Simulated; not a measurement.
Geometry optimisation, DFT PBE-D3(BJ), scalar-relativistic, plane waves, PAW.

input.yaml

```yaml
crystal:
  lattice:
    - [5.478477, 0.0, 0.0]
    - [-2.739238, 18.437951, 0.0]
    - [0.0, 0.0, 17.59823]
  atoms:
    - { symbol: Mo, position: [0.0, 0.0, 0.0568239] }
    - { symbol: S, position: [0.87512544, 0.75025108, 0.0793511] }
    - { symbol: S, position: [0.29275072, 0.91883491, 0.06414494] }
    - { symbol: Mo, position: [0.50122613, 0.66911907, 0.08666916] }
    - { symbol: S, position: [0.37635169, 0.41937015, 0.10919637] }
    - { symbol: S, position: [0.79397691, 0.58795398, 0.09399021] }
    - { symbol: Mo, position: [0.00245238, 0.33823814, 0.11651443] }
    - { symbol: S, position: [0.87757789, 0.08848921, 0.13904163] }
    - { symbol: S, position: [0.29520316, 0.25707305, 0.12383547] }
    - { symbol: Mo, position: [0.50367858, 0.00735721, 0.14635969] }
    - { symbol: S, position: [0.37880407, 0.75760829, 0.1688869] }
    - { symbol: S, position: [0.79642929, 0.92619212, 0.15368074] }
    - { symbol: Mo, position: [0.00490476, 0.67647628, 0.17620496] }
    - { symbol: S, position: [0.88003027, 0.42672736, 0.19873217] }
    - { symbol: S, position: [0.29765554, 0.59531119, 0.183526] }
    - { symbol: Mo, position: [0.50613096, 0.34559535, 0.20605022] }
    - { symbol: S, position: [0.38125652, 0.09584642, 0.22857743] }
    - { symbol: S, position: [0.79888174, 0.26443026, 0.21337127] }
    - { symbol: Mo, position: [0.00735721, 0.01471442, 0.23589549] }
    - { symbol: S, position: [0.88248265, 0.7649655, 0.2584227] }
    - { symbol: S, position: [0.30010792, 0.93354933, 0.24321653] }
    - { symbol: Mo, position: [0.50858334, 0.68383349, 0.26574076] }
    - { symbol: S, position: [0.3837089, 0.43408456, 0.28826796] }
    - { symbol: S, position: [0.80133412, 0.6026684, 0.2730618] }
    - { symbol: Mo, position: [0.00980959, 0.35295256, 0.29558602] }
    - { symbol: S, position: [0.88493509, 0.10320363, 0.31811323] }
    - { symbol: S, position: [0.30256037, 0.27178747, 0.30290707] }
    - { symbol: F, position: [0.65618495, 0.31237001, 0.34652518] }
    - { symbol: F, position: [0.73161752, 0.46323517, 0.30049782] }
basis:
  ecutwfc: 420.0
kpoints:
  mp_grid: { grid: [2, 1, 1] }
hamiltonian:
  xc: pbe
  dispersion: d3bj
  pseudopotentials: { kind: paw, paw: { folder: soft_1 } }
scf:
  occupations: { method: gaussian, width: 0.05 }
  lower_state_search: "off"
relax:
  f_tol: 0.03
  max_steps: 60
  adjacent_minimum: "off"
  constraints: [{ sites: [0, 1, 2] }]
```

Run as:

```bash
$ dft run input.yaml --threads 4 --pin off --max-ram 10240MiB --backend cpu --events-out ev --progress --plain --runs-dir out
```

Task: Where does it end, and by what steps?

Result: The run ended unconverged. Limits of this set-up: coarse k mesh, thin slab, slab without dipole correction, a typed lattice constant that wasn't relaxed here. After 59 steps the energy has fallen by 11.544 eV; S9 moved furthest, 3.15 Å. Parted: S8–Mo19 (2.36 → 4.05 Å). Joined: Mo1–S17 (3.95 → 2.33 Å), S2–S6 (3.00 → 2.10 Å), Mo4–S5 (4.62 → 2.45 Å).

```tsv
step	energy less start (eV)	largest force component (eV/Å)	accepted
0	0.0000	3.315	yes
3	-4.9871	0.993	yes
6	-6.2402	1.307	yes
9	-7.3761	0.898	yes
12	-7.6203	0.362	yes
15	-7.7418	0.140	yes
18	-7.7920	0.223	yes
21	-7.8192	0.347	yes
24	-7.9167	0.784	yes
27	-8.0139	0.308	yes
30	-8.4488	0.453	yes
33	-9.3135	0.743	yes
36	-10.2193	0.457	yes
39	-10.4756	0.156	yes
42	-10.5362	0.127	yes
45	-10.7558	0.336	yes
48	-10.9492	1.165	no
51	-11.2221	0.911	yes
54	-11.4458	0.306	yes
57	-11.5142	0.303	yes
59	-11.5443	0.441	yes
```

```xyz
29
Lattice="5.4785 0.0000 0.0000 -2.7392 18.4380 0.0000 0.0000 0.0000 17.5982" Properties=species:S:1:pos:R:3
Mo 0.000 0.000 1.000
S 2.739 13.833 1.396
S -0.913 16.941 1.129
Mo 0.909 12.582 2.387
S 0.760 10.344 1.392
S 3.357 11.941 2.080
Mo -0.820 8.584 1.183
S 3.801 0.919 -0.275
S 0.786 7.284 0.328
Mo 2.718 0.454 1.776
S 0.176 14.815 2.870
S 1.841 17.973 3.062
Mo -1.446 13.360 3.820
S 3.612 9.493 3.148
S 0.175 11.630 4.418
Mo 1.741 8.175 2.441
S 1.068 2.069 1.063
S 3.560 6.655 1.996
Mo 0.351 1.515 3.178
S 2.936 15.339 4.606
S -0.628 19.108 4.210
Mo 1.266 13.717 4.709
S 0.959 8.807 4.529
S 2.984 12.499 5.753
Mo -0.909 7.463 4.080
S 4.455 3.017 3.835
S 0.861 6.135 3.328
F 3.878 5.894 4.891
F 4.007 8.159 5.769
```

The run took 7 min on 4 threads of Intel(R) Xeon(R) Platinum 8223CL CPU @ 3.00GHz (Skylake/Cascade Lake), with other jobs on the host, peak memory 2.9 GiB.
